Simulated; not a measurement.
# GaBN (doublet): the correlation ladder at distance N2–Ga3 = 1.663 Å, cc-pVDZ, part 2 of 2

Gaussian basis; cc-pVDZ, core rule «outside noble gas», up to 16 orbitals frozen.

## (8) CCSDT(Q) on UHF

File in.yaml:

```yaml
crystal:
  periodic: [false, false, false]
  atoms:
    - {symbol: B, position_ang: [0.000000, 0.000000, 1.395667]}
    - {symbol: N, position_ang: [0.000000, 0.000000, 0.133667]}
    - {symbol: Ga, position_ang: [0.000000, 0.000000, -1.529333]}
basis:
  gaussian: {orbitals: cc-pVDZ}
magnetization: {spin_polarized: true, initial_magnetization: 1}
correlation: {method: ccsdt_q, electrons: outside_noble_gas}
```

The run is started by

```
dft run in.yaml --threads 1 --pin off --events-out ev --progress --plain --max-ram 2393MiB
```

What it wrote, cut to the lines that bear on the results:

```text
Functional definition: HF
  name "HF"
  cite "Fock, Z. Phys. 61, 126 (1930) doi:10.1007/BF01340294"
  parent pbe
[...]
1040 factors; integrals over basis functions are off by at most 2.2e-7 eV
[...]
mean field -54485.49542076 eV, -2002.3050251176 hartree, gradient 2.9e-6 eV, S^2 0.803113; 12 other end points of the search recorded, 0 dependent functions left out
determinant -54485.49542076 eV, -2002.3050251176 hartree, with singles and doubles -54492.81105706 eV, -2002.5738697931 hartree
determinant -54483.15437151 eV, -2002.2189931444 hartree, with singles and doubles -54489.87719203 eV, -2002.4660522418 hartree
determinant -54483.08930810 eV, -2002.2166021084 hartree, with singles and doubles -54489.98616732 eV, -2002.4700570097 hartree
determinant -54482.30681660 eV, -2002.1878460760 hartree, with singles and doubles -54489.54127052 eV, -2002.4537073539 hartree
16 core orbitals not correlated: weight in the atoms' cores, before any rotation towards them, 0.818 or more for the frozen orbitals, at most 0.170 for the correlated occupied ones
reference -54485.49542076 eV, -2002.3050251176 hartree; 6, 5 occupied and 33, 34 virtual orbitals, 1040 factors
second order -6.81934062 eV of doubles, -0.00000000 eV of singles
cycle   1  -6.89737247 eV  change   -7.8e-2 eV  update   1.1e-1
[...]
cycle  21  -7.67933525 eV  change   -4.4e-7 eV  update   5.8e-7
perturbative correction -0.03488887 eV, -0.0012821422 hartree
Total energy: -54493.20964487 eV, -2002.5885176248 hartree
```

Wall time 47 s (1 thread of Arm Neoverse V1, shared host); peak memory 0.39 GiB.

From the report: ⟨S²⟩ of the determinant 0.803 (pure doublet: 0.75); correlation -7.7142 eV; T1 0.038; largest double amplitude 0.09.

## (9) CASSCF and MRCISD+Q, 3 electrons in 3 orbitals

in.yaml, as its differences from that of step 8:

```diff
@@ -8,3 +8,3 @@
   gaussian: {orbitals: cc-pVDZ}
-magnetization: {spin_polarized: true, initial_magnetization: 1}
-correlation: {method: ccsdt_q, electrons: outside_noble_gas}
+magnetization: {spin_polarized: false, initial_magnetization: 1}
+correlation: {method: fic_mrcisd_q, electrons: outside_noble_gas, active_space: {window: {electrons: 3, orbitals: 3}}}
```

Same command.

What it wrote, cut to the lines that bear on the results:

```text
Functional definition: HF
  name "HF"
  cite "Fock, Z. Phys. 61, 126 (1930) doi:10.1007/BF01340294"
  parent pbe
[...]
596 factors; integrals over basis functions are off by at most 1.2e-3 eV
[...]
mean field -54485.39951372 eV, -2002.3015005988 hartree, gradient 2.8e-6 eV, S^2 0.750000; 8 other end points of the search recorded, 0 dependent functions left out
reference -54485.39951372 eV, -2002.3015005988 hartree; 22, 21 occupied and 33, 34 virtual orbitals, 596 factors
state -54485.90199631 eV, -2002.3199664935 hartree
contracted CI cycle   1: correlation 0.00000000 eV, 0.0000000000 hartree, residual 2.27e1 eV
contracted CI cycle   2: correlation -6.02861199 eV, -0.2215474044 hartree, residual 4.36e0 eV
contracted CI cycle   3: correlation -6.32625592 eV, -0.2324856170 hartree, residual 1.20e0 eV
[...]
contracted CI cycle   3: correlation -6.41021149 eV, -0.2355709271 hartree, residual 1.24e0 eV
contracted CI cycle   4: correlation -6.43744709 eV, -0.2365718172 hartree, residual 3.80e-1 eV
contracted CI cycle   5: correlation -6.44030745 eV, -0.2366769333 hartree, residual 1.32e-1 eV
contracted CI cycle   6: correlation -6.44066719 eV, -0.2366901535 hartree, residual 3.95e-2 eV
contracted CI cycle   7: correlation -6.44069877 eV, -0.2366913140 hartree, residual 1.39e-2 eV
contracted CI cycle   8: correlation -6.44070249 eV, -0.2366914508 hartree, residual 4.57e-3 eV
contracted CI cycle   9: correlation -6.44070290 eV, -0.2366914661 hartree, residual 1.37e-3 eV
contracted CI cycle  10: correlation -6.44070294 eV, -0.2366914673 hartree, residual 3.64e-4 eV
state -54485.78808178 eV, -2002.3157802116 hartree; corrected -54492.92703153 eV, -2002.5781317761 hartree
state -54485.90199631 eV, -2002.3199664935 hartree; corrected -54492.98745085 eV, -2002.5803521452 hartree
Total energy: -54492.98745085 eV, -2002.5803521452 hartree
```

It took 9.5 s on 1 thread of Arm Neoverse V1, shared host.

From the report: 5 determinants; active occupations 1.96, 1.00, 0.04.

## (10) CASSCF and NEVPT2, 3 electrons in 3 orbitals

in.yaml, as its differences from that of step 9:

```diff
@@ -9,2 +9,2 @@
 magnetization: {spin_polarized: false, initial_magnetization: 1}
-correlation: {method: fic_mrcisd_q, electrons: outside_noble_gas, active_space: {window: {electrons: 3, orbitals: 3}}}
+correlation: {method: sc_nevpt2, electrons: outside_noble_gas, active_space: {window: {electrons: 3, orbitals: 3}}}
```

The command is unchanged.

What it wrote, cut to the lines that bear on the results:

```text
Functional definition: HF
  name "HF"
  cite "Fock, Z. Phys. 61, 126 (1930) doi:10.1007/BF01340294"
  parent pbe
[...]
596 factors; integrals over basis functions are off by at most 1.2e-3 eV
[...]
mean field -54485.39951372 eV, -2002.3015005988 hartree, gradient 2.8e-6 eV, S^2 0.750000; 8 other end points of the search recorded, 0 dependent functions left out
reference -54485.39951372 eV, -2002.3015005988 hartree; 22, 21 occupied and 33, 34 virtual orbitals, 596 factors
state -54485.90199631 eV, -2002.3199664935 hartree
state -54485.90199631 eV, -2002.3199664935 hartree; corrected -54492.38348388 eV, -2002.5581567686 hartree
state -54485.78808178 eV, -2002.3157802116 hartree
state -54485.78808178 eV, -2002.3157802116 hartree; corrected -54492.31842507 eV, -2002.5557659013 hartree
state -54485.90199631 eV, -2002.3199664935 hartree; corrected -54492.38348388 eV, -2002.5581567686 hartree
Total energy: -54492.38348388 eV, -2002.5581567686 hartree
```

Run time: 8.5 s. Hardware: 1 thread of Arm Neoverse V1, shared host.

From the report: 5 determinants; active occupations 1.96, 1.00, 0.04.

## (11) CASSCF and NEVPT2, 9 electrons in 11 orbitals

in.yaml, as its differences from that of step 10:

```diff
@@ -9,2 +9,2 @@
 magnetization: {spin_polarized: false, initial_magnetization: 1}
-correlation: {method: sc_nevpt2, electrons: outside_noble_gas, active_space: {window: {electrons: 3, orbitals: 3}}}
+correlation: {method: sc_nevpt2, electrons: outside_noble_gas, active_space: {window: {electrons: 9, orbitals: 11}, shells: [{species: B, l: s, shell: 2}, {species: B, l: p, shell: 2}, {species: Ga, l: s, shell: 4}, {species: Ga, l: p, shell: 4}, {species: "N", l: p, shell: 2}]}}
```

Launched as before.

What it wrote, cut to the lines that bear on the results:

```text
Functional definition: HF
  name "HF"
  cite "Fock, Z. Phys. 61, 126 (1930) doi:10.1007/BF01340294"
  parent pbe
[...]
1040 factors; integrals over basis functions are off by at most 2.2e-7 eV
[...]
mean field -54485.39964687 eV, -2002.3015054923 hartree, gradient 2.4e-6 eV, S^2 0.750000; 8 other end points of the search recorded, 0 dependent functions left out
reference -54485.39964687 eV, -2002.3015054923 hartree; 22, 21 occupied and 33, 34 virtual orbitals, 1040 factors
state -54488.86933137 eV, -2002.4290140456 hartree
state -54488.86933137 eV, -2002.4290140456 hartree; corrected -54492.39994085 eV, -2002.5587615509 hartree
Total energy: -54492.39994085 eV, -2002.5587615509 hartree
Checks for a lower state left out: starts, orbital_swaps
```

Wall time 23 s (1 thread of Arm Neoverse V1, shared host).

From the report: 38,244 determinants; active occupations 1.98, 1.95, 1.95, 1.90, 1.00, 0.05, 0.05, 0.04, 0.04, 0.02, 0.01.

## (12) Natural occupations

Natural occupations of the CASSCF valence state about the gap (report; correlated orbitals 1 to 10): 1.980, 1.953, 1.953, 1.897, 1.002, 0.049, 0.049, 0.045, 0.045, 0.017. The count of effectively unpaired electrons, Σ n²(2 − n)², is 1.09; a single determinant of this spin has 1.

## (13) The ladder

The yardstick is UCCSDT(Q), where the cluster series has nearly closed. Rows without a time come out of other runs: HF, MP2 and CCSD of CCSD(T), CCSDT of CCSDT(Q), CASSCF and MRCISD of the multireference runs. The times of RCCSD(T), UCCSD(T) include forces.

Differences are taken before rounding.

| method | energy from the lowest RHF (meV) | from UCCSDT(Q) (meV) | time |
| --- | --- | --- | --- |
| RHF | 0.0 | +7810.1 |  |
| UHF | -95.8 | +7714.4 |  |
| RMP2 | -6924.2 | +885.9 |  |
| UMP2 | -6915.1 | +895.0 |  |
| RCCSD | -7416.3 | +393.8 |  |
| UCCSD | -7416.7 | +393.4 |  |
| RCCSD(T) | -7747.3 | +62.8 | 12 s |
| UCCSD(T) | -7742.1 | +68.1 | 18 s |
| BCCD(T) | -7747.8 | +62.3 | 8.5 s |
| RCCSDT | -7775.8 | +34.4 |  |
| UCCSDT | -7775.2 | +34.9 |  |
| RCCSDT(Q) | -7801.9 | +8.2 | 40 s |
| UCCSDT(Q) | -7810.1 | 0 | 47 s |
| CASSCF pair | -502.5 | +7307.6 |  |
| NEVPT2 pair | -6984.0 | +826.2 | 8.5 s |
| MRCISD pair | -6856.9 | +953.2 |  |
| MRCISD+Q pair | -7587.9 | +222.2 | 9.5 s |
| CASSCF valence | -3469.8 | +4340.3 |  |
| NEVPT2 valence | -7000.4 | +809.7 | 23 s |

Among the levels timed on like hardware and quicker than the yardstick, those that no quicker one beats, quickest first: BCCD(T) (8.5 s, +62.3 meV); RCCSDT(Q) (40 s, +8.2 meV).

Not comparable, so not listed: CISD (they don't share determinant, frozen orbitals or solution with the rows shown, or repeat one).

## (14) What came out

The summary covers parts 1 to 2.

```
                         quantity                      value
   UCCSDT(Q) below the RHF energy                 -7.8101 eV
              RMP2 from UCCSDT(Q)                 +885.9 meV
              UMP2 from UCCSDT(Q)                 +895.0 meV
             RCCSD from UCCSDT(Q)                 +393.8 meV
          RCCSD(T) from UCCSDT(Q)                  +62.8 meV
          UCCSD(T) from UCCSDT(Q)                  +68.1 meV
         RCCSDT(Q) from UCCSDT(Q)                   +8.2 meV
       NEVPT2 pair from UCCSDT(Q)                 +826.2 meV
     MRCISD+Q pair from UCCSDT(Q)                 +222.2 meV
    NEVPT2 valence from UCCSDT(Q)                 +809.7 meV
levels within 1 kcal/mol (43 meV)  RCCSDT, UCCSDT, RCCSDT(Q)
                    T1 diagnostic                      0.033
   effectively unpaired electrons                       1.09
```

In words: RCCSD(T) lands +62.8 meV from the yardstick (0.8 % of the correlation energy). One determinant dominates. Of the multireference levels listed MRCISD+Q pair comes nearest in total energy (+222.2 meV), which doesn't show that its space is the better one. These misses are within one basis, not against nature; the frozen cores of restricted and unrestricted runs differ, which can shift their rows.

RCCSDT(Q) reaches 8.2 meV from the reference in 40 s, where UCCSDT(Q) took 47 s; the quickest level in the cost chart, BCCD(T), takes 8.5 s and misses by 62.3 meV.
